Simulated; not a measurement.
MoRh:

```
Rh Mo
1.0
     2.79543    0.00000    0.00000
    -1.39772    2.42092    0.00000
     0.00000    0.00000    4.43737
Rh Mo
1 1
Direct
  0.33333 0.66667 0.00000
  0.00000 0.00000 0.50000
```

The cell comes from a database or a generator and needn't be the stable form of this composition.

- Program: an electronic-structure code
- Task: relaxation of cell and atoms
- Functional: HSE06
- Potentials or basis: built-in PAW
- Cutoff: 420 eV (not typed: the program's choice for these potentials)
- k mesh: 6 × 6 × 3
- Occupations: fermi-dirac, width 0.05 eV
- Spin: no spin polarisation

At the start: volume 15.01 Å³/atom.

How do energy, volume and symmetry change on relaxing?

It ends after 5 steps and the volume is 14.33 Å³/atom (-4.6 %); space group P-6m2 (No. 187, to 0.05 Å).

Step by step:
```csv
step,energy change (eV),largest force (eV/Å),volume (Å³)
1,0.0000,0.0000,30.03
2,-0.0581,0.0000,28.83
3,-0.0594,0.0000,28.64
4,-0.0594,0.0000,28.66
5,-0.0588,0.0000,28.66
```

Final structure:
```
CELL_PARAMETERS angstrom
2.74287 0.00000 0.00000
-1.37144 2.37540 0.00000
0.00000 0.00000 4.39807
ATOMIC_POSITIONS crystal
Rh 0.33333 0.66667 0.00000
Mo 0.00000 0.00000 0.50000
```

Caveat: the k mesh is coarse (spacing up to 0.47 Å⁻¹), so the values aren't converged, least of all with exact exchange; the plane-wave basis is chosen anew once the cell has moved, so the energies of steps on either side of that aren't comparable; the PAW data sets come from PBE, with cores solved anew for the run's functional, which leaves a small shift of forces and pressure.

Run time: the HSE06 cell relaxation behind this (2 atoms in its input) took 56 s on one NVIDIA H100 GPU, with 2 threads of AMD EPYC 7R13 (Zen 3). The host was shared with other jobs. The program was a development build.
